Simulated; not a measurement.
**Y2Ti2O7: lattice vibrations and screening**

This session takes Y2Ti2O7 and sets out to compute the phonons at Γ and, if it has a gap, its response to an electric field and read the electric field gradients at the nuclei.

Method: DFT PBE, scalar-relativistic, plane waves, PAW.

3 further runs of the same task are left out: 3 set aside as unsound or not needed.

## 1. The starting structure

Symmetry: Fd-3m, No. 227, cubic system. Conventional cell: a = 10.157 Å, b = 10.157 Å, c = 10.157 Å, α = 90.00°, β = 90.00°, γ = 90.00°. Y (site symmetry -3m) is surrounded by 8 O at 2.20 to 2.49 Å. Around Ti (site symmetry -3m) lie 6 O at 1.97 Å. O (site symmetry 2mm) has 2 Ti at 1.97 Å and 2 Y at 2.49 Å as nearest neighbours. O (site symmetry -43m) is surrounded by 4 Y at 2.20 Å.

As a file:

```cif
data_structure
_symmetry_space_group_name_H-M 'P 1'
_symmetry_Int_Tables_number 1
_cell_length_a 7.1823
_cell_length_b 7.1823
_cell_length_c 7.1823
_cell_angle_alpha 60.000
_cell_angle_beta 60.000
_cell_angle_gamma 60.000
_cell_volume 261.98
loop_
_atom_site_label
_atom_site_type_symbol
_atom_site_fract_x
_atom_site_fract_y
_atom_site_fract_z
_atom_site_occupancy
Y1 Y 0.12500 0.12500 0.12500 1
Y2 Y 0.62500 0.12500 0.12500 1
Y3 Y 0.12500 0.12500 0.62500 1
Y4 Y 0.12500 0.62500 0.12500 1
Ti1 Ti 0.62500 0.62500 0.62500 1
Ti2 Ti 0.12500 0.62500 0.62500 1
Ti3 Ti 0.62500 0.62500 0.12500 1
Ti4 Ti 0.62500 0.12500 0.62500 1
O1 O 0.54524 0.95476 0.95476 1
O2 O 0.70476 0.29524 0.70476 1
O3 O 0.95476 0.54524 0.54524 1
O4 O 0.29524 0.70476 0.29524 1
O5 O 0.95476 0.54524 0.95476 1
O6 O 0.70476 0.70476 0.29524 1
O7 O 0.54524 0.95476 0.54524 1
O8 O 0.29524 0.29524 0.70476 1
O9 O 0.70476 0.29524 0.29524 1
O10 O 0.95476 0.95476 0.54524 1
O11 O 0.29524 0.70476 0.70476 1
O12 O 0.54524 0.54524 0.95476 1
O13 O 0.00000 0.00000 0.00000 1
O14 O 0.25000 0.25000 0.25000 1
```

It is the result of an earlier relaxation at this level (volume 11.91 Å³/atom; gap on the mesh: 2.81 eV).

## 2. Phonons at the zone centre

input.yaml

```yaml
crystal:
  lattice:
    - [0.0, 5.0786269233, 5.0786269233]
    - [5.0786269233, 0.0, 5.0786269233]
    - [5.0786269233, 5.0786269233, 0.0]
  atoms:
    - { symbol: "Y", position: [0.125, 0.125, 0.125] }
    - { symbol: "Y", position: [0.625, 0.125, 0.125] }
    - { symbol: "Y", position: [0.125, 0.125, 0.625] }
    - { symbol: "Y", position: [0.125, 0.625, 0.125] }
    - { symbol: Ti, position: [0.625, 0.625, 0.625] }
    - { symbol: Ti, position: [0.125, 0.625, 0.625] }
    - { symbol: Ti, position: [0.625, 0.625, 0.125] }
    - { symbol: Ti, position: [0.625, 0.125, 0.625] }
    - { symbol: O, position: [0.5452353773, 0.9547646227, 0.9547646227] }
    - { symbol: O, position: [0.7047646227, 0.2952353773, 0.7047646227] }
    - { symbol: O, position: [0.9547646227, 0.5452353773, 0.5452353773] }
    - { symbol: O, position: [0.2952353773, 0.7047646227, 0.2952353773] }
    - { symbol: O, position: [0.9547646227, 0.5452353773, 0.9547646227] }
    - { symbol: O, position: [0.7047646227, 0.7047646227, 0.2952353773] }
    - { symbol: O, position: [0.5452353773, 0.9547646227, 0.5452353773] }
    - { symbol: O, position: [0.2952353773, 0.2952353773, 0.7047646227] }
    - { symbol: O, position: [0.7047646227, 0.2952353773, 0.2952353773] }
    - { symbol: O, position: [0.9547646227, 0.9547646227, 0.5452353773] }
    - { symbol: O, position: [0.2952353773, 0.7047646227, 0.7047646227] }
    - { symbol: O, position: [0.5452353773, 0.5452353773, 0.9547646227] }
    - { symbol: O, position: [0.0, 0.0, 0.0] }
    - { symbol: O, position: [0.25, 0.25, 0.25] }
basis:
  ecutwfc: 420
kpoints:
  mp_grid: { grid: [4, 4, 4] }
hamiltonian:
  xc: pbe
scf:
  occupations: { method: fixed }
output:
  eigenvalues: true
phonons:
  method: dfpt
  dielectric: true
  rigid_motions: translations
  eigenvectors: true
```

On the command line:

```bash
> dft run input.yaml --threads 8 --pin off --max-ram 22528MiB --backend cpu --events-out ev --progress --plain --runs-dir out
```

What it wrote:

```text
Warning: RAYON_NUM_THREADS=8 ignored (pool sized by the plan → 8); use --threads N
Engine: dft, x86_64-unknown-linux-gnu
Pseudopotentials: kind: paw
Pseudopotential: Y, paw, valence charge 11, recommended cutoff 420 eV (normal), Y.paw
Pseudopotential: Ti, paw, valence charge 12, recommended cutoff 420 eV (normal), Ti.paw
Pseudopotential: O, paw, valence charge 6, recommended cutoff 420 eV (normal), O.paw
Functional definition: PBE
  parameter kappa = 0.804
  parameter beta = 0.06672455060314922
  exchange = pbe_x(kappa = kappa, mu = beta*pi^2/3)
  correlation = pbe_c(beta = beta)
Crystal: 22 atoms, lattice volume = 261.980 Å³
Basis set: ecut = 420 eV, 5065 PW (Γ), exchange–correlation on 120×120×120 points (8 copies of the dense FFT grid, shifted against one another)
Bands: 110, of which v1, the nominal top of the filled ones, is band 88 counted from 1 (87 counted from 0)
Symmetry: 48 space group operations
k-points: 36 of 64 (irreducible under 1 space group operation, time reversal used)
Non-local potential: Y, projectors of the file, l = 0: 3, l = 1: 2, l = 2: 2, l = 3: 1
Non-local potential: Ti, projectors of the file, l = 0: 3, l = 1: 2, l = 2: 3, l = 3: 1
Non-local potential: O, projectors of the file, l = 0: 2, l = 1: 2, l = 2: 1
PAW form: soft (Blöchl's): semilocal exchange-correlation on the pseudo side does not see the compensation charge
PAW one-centre angular grid: Y, 590 points (default); XC on 64 Gauss nodes
PAW one-centre angular grid: Ti, 590 points (default); XC on 64 Gauss nodes
PAW one-centre angular grid: O, 110 points (default); XC on 64 Gauss nodes
Initial density: superposition of atomic densities (neutral atoms: chi_scale 0, normalization atom), corrected by the library's trained network
Initial wavefunctions: pseudopotential atomic-orbital guess
Functional: x = pbe(κ = 0.804, μ = 0.2195149727645171), c = pbe(β = 0.06672455060314922)
SCF iter   1: F=—  HF=-33376.155016 eV  |F-HF|=—  |Δ(HF+E_count)|=         —  Δρ=2.37e-3  dr2=1.11e-2  ethr=1.77e-3  ⟨swp⟩=3.3  Hψ=13240  notcnv=0  defer=455
preconditioner: auto → Resta (q_TF=auto, 2.553 Å⁻¹)  ε∞=5.4  [insulator: Δε(μ)=2.843 eV  Ē_g=12.827 eV  n_scr=64 (ndim 8)  ℏωp=26.8 eV  f_vac=0.019  ε∞_Penn≈5.4]
SCF iter   2: F=—  HF=-33376.155890 eV  |F-HF|=—  |Δ(HF+E_count)|=   8.74e-4  Δρ=1.41e-3  dr2=2.72e-3  ethr=6.30e-6  ⟨swp⟩=2.7  Hψ=6484  notcnv=0  defer=686
SCF iter   3: F=—  HF=-33376.156530 eV  |F-HF|=—  |Δ(HF+E_count)|=   6.40e-4  Δρ=6.80e-4  dr2=7.29e-4  ethr=1.54e-6  ⟨swp⟩=2.0  Hψ=5157  notcnv=0  defer=720
SCF iter   4: F=—  HF=-33376.157041 eV  |F-HF|=—  |Δ(HF+E_count)|=   5.11e-4  Δρ=3.09e-4  dr2=1.59e-4  ethr=4.14e-7  ⟨swp⟩=2.4  Hψ=5300  notcnv=0  defer=409
SCF iter   5: F=—  HF=-33376.157151 eV  |F-HF|=—  |Δ(HF+E_count)|=   1.10e-4  Δρ=9.54e-5  dr2=1.84e-5  ethr=9.04e-8  ⟨swp⟩=2.0  Hψ=5315  notcnv=0  defer=387
SCF iter   6: F=—  HF=-33376.157168 eV  |F-HF|=—  |Δ(HF+E_count)|=   1.71e-5  Δρ=1.64e-5  dr2=8.97e-7  ethr=1.04e-8  ⟨swp⟩=2.0  Hψ=5427  notcnv=0  defer=387
SCF iter   7: F=—  HF=-33376.156857 eV  |F-HF|=—  |Δ(HF+E_count)|=   3.11e-4  Δρ=5.68e-6  dr2=7.09e-8  ethr=5.10e-10  ⟨swp⟩=2.0  Hψ=5547  notcnv=0  defer=387
SCF iter   8: F=—  HF=-33376.156857 eV  |F-HF|=—  |Δ(HF+E_count)|=   8.31e-8  Δρ=1.28e-6  dr2=3.37e-9  ethr=4.03e-11  ⟨swp⟩=2.0  Hψ=6453  notcnv=0  defer=387
SCF iter   9: F=—  HF=-33376.156857 eV  |F-HF|=—  |Δ(HF+E_count)|=   7.88e-9  Δρ=3.00e-7  dr2=2.40e-10  ethr=1.91e-12  ⟨swp⟩=2.0  Hψ=5589  notcnv=0  defer=387
SCF iter  10: F=-33376.156857 eV  HF=-33376.156857 eV  |F-HF|=1.46e-11  |Δ(HF+E_count)|=  3.49e-10  Δρ=7.71e-8  dr2=1.98e-11  ethr=1.00e-12  ⟨swp⟩=14.7  Hψ=21510  notcnv=0
SCF 1 converged in 10 iterations: F = -33376.156857 eV  dr2 = 1.98e-11
NSCF: frozen V_eff on 2 k-points
DFPT response loops at Γ: preconditioner auto → Resta (q_TF=auto, 2.553 Å⁻¹)  ε∞=4.6 (no band partly filled); β = 1.00, the filter's whole step (`scf.mixing.beta` (0.50) is not read by the response loops at its default; to damp them type it under 1.00, their step now; it binds the ground state too); Broyden in place of MSR1
── the response to a field inside a basis, on 6×6×6 k-points: an SCF that follows is theirs, and a resumed run solves both again ──
Bands: 89, of which v1, the nominal top of the filled ones, is band 88 counted from 1 (87 counted from 0)
k-points: 28 of 216 (irreducible under 12 space group operations)
[... 2 lines left out ...]
Eigensolver: Dense (28 Hₖ)
[... 7 lines left out ...]
SCF 1 converged in 6 iterations: F = -33374.584177 eV  dr2 = 3.28e-8
DFPT response loops at Γ: mixed as the last ones told, above
SCF converged after 10 iterations
Free energy (F): -33376.156857 eV
Harris-Foulkes:  -33376.156857 eV  (|F-HF|=1.46e-11)
Internal energy: -33376.156857 eV  (E = F + TS)
E sigma→0 (E₀):  -33376.156857 eV
Fermi energy:    9.399129 eV
--- Per-component energies (eV) ---
  E_band       = -1041.851558
  E_kinetic    = 4771.341815
  E_local      = -10248.489131  (includes V_loc(G=0)·N_el)
  E_nonlocal   = 875.816925
  E_hartree    = 3779.176565
  E_xc         = -2131.768778
  E_vxc        = -2622.739270  (∫ρ·V_xc dr)
  E_paw        = -17692.099280  (= ΣΔE_a)
  E_vpaw       = -1376.170839  (= ΣTr[D̂ρ^β])
  E_aug_tail   = 0.035584  (compensation charges beyond the density's cutoff)
  E_ewald      = -12730.170555
  E_smearing   = -0.000000  (= −TS)
  E_closure    = 0.000000  (closes the sum)
  Σ components = -33376.156857   (vs F -33376.156857, Δ=0.00e0)
--- Band table (eV; the first three rows and the last of 36) ---
[... 4 lines left out ...]
--- Phonons (Γ-DFPT): 5 representative perturbations + reference, on 36 of 64 k-points (Σ response iterations 24) ---
  k mesh reduced under 1 symmetry operation, with k and −k counted as one. Each operation leaves every solved perturbation unchanged. A smaller set is not considered because the run solves the response to a homogeneous field
  ASR residual: 4.799e-5 → 0.000e0 eV/Å²; symmetrization residual: 5.713e-6 eV/Å²
  ASR residual per site (eV/Å²): 2.37e-5 2.37e-5 2.37e-5 2.37e-5 1.25e-5 1.25e-5 1.25e-5 1.25e-5 1.68e-5 1.68e-5 1.68e-5 1.68e-5 1.68e-5 1.68e-5 1.68e-5 1.68e-5 1.68e-5 1.68e-5 1.68e-5 1.68e-5 4.80e-5 4.80e-5
  Γ frequencies (cm⁻¹): -65.15 -65.15 -65.15 -63.16 -63.16 -63.16 0.00 0.00 0.00 3.14 3.14 3.14 70.28 70.28 98.54 98.54 98.54 168.31 168.31 168.31 169.53 169.53 232.14 232.14 232.14 248.75 248.75 248.75 275.15 277.41 277.41 277.41 287.38 287.38 287.38 304.65 304.65 346.02 346.02 346.02 380.24 395.49 420.02 420.02 420.02 422.87 422.87 422.87 460.50 460.50 485.52 514.99 514.99 514.99 516.86 516.86 516.86 547.95 547.95 547.95 555.63 555.63 555.63 750.12 750.12 750.12
  ε∞ (high-frequency dielectric tensor):
        5.938217     0.000000     0.000000
        0.000000     5.938217    -0.000000
        0.000000    -0.000000     5.938217
  softest optical mode at Γ: -65.15 cm⁻¹; the repairs (sum rule, projections) moved no ω² at Γ by more than (2.69 cm⁻¹)²
  Born effective charges Z* (e; rows j = field, columns β = displacement):
    site 0:
         3.95306    0.00426    0.00426
         0.00426    3.95306    0.00426
         0.00426    0.00426    3.95306
    site 1:
         3.95306   -0.00426   -0.00426
        -0.00426    3.95306    0.00426
        -0.00426    0.00426    3.95306
    site 2:
         3.95306    0.00426   -0.00426
         0.00426    3.95306   -0.00426
        -0.00426   -0.00426    3.95306
    site 3:
         3.95306   -0.00426    0.00426
        -0.00426    3.95306   -0.00426
         0.00426   -0.00426    3.95306
    site 4:
         6.63295   -0.09316   -0.09316
        -0.09316    6.63295   -0.09316
        -0.09316   -0.09316    6.63295
    site 5:
         6.63295    0.09316    0.09316
         0.09316    6.63295   -0.09316
         0.09316   -0.09316    6.63295
    site 6:
         6.63295   -0.09316    0.09316
        -0.09316    6.63295    0.09316
         0.09316    0.09316    6.63295
    site 7:
         6.63295    0.09316   -0.09316
         0.09316    6.63295    0.09316
        -0.09316    0.09316    6.63295
    site 8:
        -2.45528    0.00000    0.00000
         0.00000   -3.39356    1.53875
        -0.00000    1.53875   -3.39356
    site 9:
        -3.39356    0.00000   -1.53875
         0.00000   -2.45528   -0.00000
        -1.53875   -0.00000   -3.39356
    site 10:
        -2.45528    0.00000    0.00000
         0.00000   -3.39356   -1.53875
        -0.00000   -1.53875   -3.39356
    site 11:
        -3.39356    0.00000    1.53875
         0.00000   -2.45528   -0.00000
         1.53875    0.00000   -3.39356
    site 12:
        -3.39356    0.00000    1.53875
         0.00000   -2.45528   -0.00000
         1.53875    0.00000   -3.39356
    site 13:
        -3.39356   -1.53875    0.00000
        -1.53875   -3.39356   -0.00000
        -0.00000    0.00000   -2.45528
    site 14:
        -3.39356    0.00000   -1.53875
         0.00000   -2.45528   -0.00000
        -1.53875    0.00000   -3.39356
    site 15:
        -3.39356    1.53875    0.00000
         1.53875   -3.39356   -0.00000
        -0.00000    0.00000   -2.45528
    site 16:
        -2.45528    0.00000    0.00000
         0.00000   -3.39356    1.53875
        -0.00000    1.53875   -3.39356
    site 17:
        -3.39356    1.53875    0.00000
         1.53875   -3.39356   -0.00000
        -0.00000    0.00000   -2.45528
    site 18:
        -2.45528    0.00000    0.00000
         0.00000   -3.39356   -1.53875
        -0.00000   -1.53875   -3.39356
    site 19:
        -3.39356   -1.53875    0.00000
        -1.53875   -3.39356   -0.00000
        -0.00000    0.00000   -2.45528
    site 20:
        -2.68723    0.00000    0.00000
         0.00000   -2.68723   -0.00000
        -0.00000    0.00000   -2.68723
    site 21:
        -2.68723    0.00000    0.00000
         0.00000   -2.68723   -0.00000
        -0.00000    0.00000   -2.68723
  Z* charge neutrality: 1.272e-2 e pre-enforcement
  solved inside a basis spanned on kpoints, on 6×6×6 k-points, taken by the longest dipole's decay: ε∞ is read to err by 3.0e-2, Z* by 7.4e-2 e (field_mesh: kpoints solves on kpoints); Z* is corrected for what the basis lacks
  optical modes at Γ without the LO–TO term, one row a degenerate level:
      ω (cm⁻¹)  modes    IR ((D/Å)²/amu)
        -65.15      3           385.8793
        -63.16      3             0.0000
          3.14      3             0.0000
         70.28      2             0.0000
         98.54      3           241.3170
        168.31      3            43.8431
        169.53      2             0.0000
        232.14      3            54.3941
        248.75      3             0.0000
        275.15      1             0.0000
        277.41      3             0.0000
        287.38      3             0.0000
        304.65      2             0.0000
        346.02      3           182.3902
        380.24      1             0.0000
        395.49      1             0.0000
        420.02      3            25.4262
        422.87      3             0.0000
        460.50      2             0.0000
        485.52      1             0.0000
        514.99      3             0.0000
        516.86      3            17.2676
        547.95      3             0.0000
        555.63      3             0.0000
        750.12      3             0.0000
  optical modes at Γ + LO–TO along q̂ = [1.0000, 0.0000, 0.0000]:
      ω (cm⁻¹)  modes    IR ((D/Å)²/amu)
        -65.15      2           257.2528
        -63.16      3             0.0000
          3.14      3             0.0000
         61.83      1             0.1228
         70.28      2             0.0000
         98.54      2           160.8780
        161.96      1             0.1403
        168.31      2            29.2287
        169.53      2             0.0000
        220.79      1             0.6397
        232.14      2            36.2627
        248.75      3             0.0000
        275.15      1             0.0000
        277.41      3             0.0000
        287.38      3             0.0000
        302.83      1             4.3955
        304.65      2             0.0000
        346.02      2           121.5935
        380.24      1             0.0000
        395.49      1             0.0000
        414.56      1             1.2098
        420.02      2            16.9508
        422.87      3             0.0000
        460.50      2             0.0000
        485.52      1             0.0000
        509.55      1             4.8137
        514.99      3             0.0000
        516.86      2            11.5117
        547.95      3             0.0000
        555.63      3             0.0000
        695.23      1           305.5174
        750.12      3             0.0000
  optical modes at Γ + LO–TO along q̂ = [0.0000, 1.0000, 0.0000]:
      ω (cm⁻¹)  modes    IR ((D/Å)²/amu)
        -65.15      2           257.2528
        -63.16      3             0.0000
          3.14      3             0.0000
         61.83      1             0.1228
         70.28      2             0.0000
         98.54      2           160.8780
        161.96      1             0.1403
        168.31      2            29.2287
        169.53      2             0.0000
        220.79      1             0.6397
        232.14      2            36.2627
        248.75      3             0.0000
        275.15      1             0.0000
        277.41      3             0.0000
        287.38      3             0.0000
        302.83      1             4.3955
        304.65      2             0.0000
        346.02      2           121.5935
        380.24      1             0.0000
        395.49      1             0.0000
        414.56      1             1.2098
        420.02      2            16.9508
        422.87      3             0.0000
        460.50      2             0.0000
        485.52      1             0.0000
        509.55      1             4.8137
        514.99      3             0.0000
        516.86      2            11.5117
        547.95      3             0.0000
        555.63      3             0.0000
        695.23      1           305.5174
        750.12      3             0.0000
  optical modes at Γ + LO–TO along q̂ = [0.0000, 0.0000, 1.0000]:
      ω (cm⁻¹)  modes    IR ((D/Å)²/amu)
        -65.15      2           257.2528
        -63.16      3             0.0000
          3.14      3             0.0000
         61.83      1             0.1228
         70.28      2             0.0000
         98.54      2           160.8780
        161.96      1             0.1403
        168.31      2            29.2287
        169.53      2             0.0000
        220.79      1             0.6397
        232.14      2            36.2627
        248.75      3             0.0000
        275.15      1             0.0000
        277.41      3             0.0000
        287.38      3             0.0000
        302.83      1             4.3955
        304.65      2             0.0000
        346.02      2           121.5935
        380.24      1             0.0000
        395.49      1             0.0000
        414.56      1             1.2098
        420.02      2            16.9508
        422.87      3             0.0000
        460.50      2             0.0000
        485.52      1             0.0000
        509.55      1             4.8137
        514.99      3             0.0000
        516.86      2            11.5117
        547.95      3             0.0000
        555.63      3             0.0000
        695.23      1           305.5174
        750.12      3             0.0000
```

Run time: 5.8 min. Hardware: 8 threads of Intel Xeon at 2.70GHz, shared host; peak memory 5.3 GiB.

The optical modes at Γ, the three translations left out and without the macroscopic field of LO modes (i: imaginary):

```
cm⁻¹   meV  modes  IR intensity ((D/Å)²/amu)
 65i  8.1i      3                     385.88
 63i  7.8i      3                       0.00
  ≈0   0.4      3                       0.00
  70   8.7      2                       0.00
  99  12.2      3                     241.32
 168  20.9      3                      43.84
 170  21.0      2                       0.00
 232  28.8      3                      54.39
 249  30.8      3                       0.00
 275  34.1      1                       0.00
 277  34.4      3                       0.00
 287  35.6      3                       0.00
 305  37.8      2                       0.00
 346  42.9      3                     182.39
 380  47.1      1                       0.00
 395  49.0      1                       0.00
 420  52.1      3                      25.43
 423  52.4      3                       0.00
 460  57.1      2                       0.00
 486  60.2      1                       0.00
 515  63.9      3                       0.00
 517  64.1      3                      17.27
 548  67.9      3                       0.00
 556  68.9      3                       0.00
 750  93.0      3                       0.00
```

Displacements in the most unstable mode (65i cm⁻¹), eigenvector over the root of the mass, scaled so that the longest move is 1. It is one member of a degenerate level, so its direction within the level is arbitrary.

```
atom      x      y      z
  Y1   0.00   0.05  -0.14
  Y2   0.03   0.04  -0.14
  Y3   0.06   0.11  -0.17
  Y4  -0.03   0.10  -0.17
 Ti5   0.05  -0.10   0.47
 Ti6  -0.17  -0.05   0.52
 Ti7  -0.40  -0.55   0.74
 Ti8   0.27  -0.50   0.69
  O9   0.02   0.16  -0.32
 O10   0.03   0.11  -0.31
 O11   0.02   0.15  -0.31
 O12   0.04   0.11  -0.31
 O13   0.04   0.11  -0.31
 O14   0.04   0.16  -0.22
 O15   0.03   0.11  -0.31
 O16   0.03   0.15  -0.22
 O17   0.02   0.16  -0.32
 O18   0.03   0.15  -0.22
 O19   0.02   0.15  -0.31
 O20   0.04   0.16  -0.22
 O21   0.02   0.10  -0.21
 O22   0.02   0.10  -0.21
```

Displacements in the highest mode (750 cm⁻¹), eigenvector over the root of the mass, scaled so that the longest move is 1. It is one member of a degenerate level, so its direction within the level is arbitrary.

```
atom      x      y      z
  Y1   0.00   0.00   0.00
  Y2   0.00   0.00   0.00
  Y3   0.00   0.00   0.00
  Y4   0.00   0.00   0.00
 Ti5   0.00   0.00   0.00
 Ti6   0.00   0.00   0.00
 Ti7   0.00   0.00   0.00
 Ti8   0.00   0.00   0.00
  O9  -0.02   0.72  -0.70
 O10   0.10   0.05   0.16
 O11  -0.02   0.19   0.09
 O12  -0.43   0.05   0.45
 O13   0.43  -0.05  -0.45
 O14  -0.56  -0.59  -0.03
 O15  -0.10  -0.05  -0.16
 O16   0.23  -0.31  -0.03
 O17   0.02  -0.72   0.70
 O18  -0.23   0.31   0.03
 O19   0.02  -0.19  -0.09
 O20   0.56   0.59   0.03
 O21   0.01   0.03  -0.02
 O22  -0.01  -0.03   0.02
```

Born effective charges (e), diagonal parts, one row a distinct site:

```
atom   Z*xx   Z*yy   Z*zz   mean
  Y1   3.95   3.95   3.95   3.95
 Ti5   6.63   6.63   6.63   6.63
  O9  -2.46  -3.39  -3.39  -3.08
 O21  -2.69  -2.69  -2.69  -2.69
```

(Continued in part 2 of 2.)
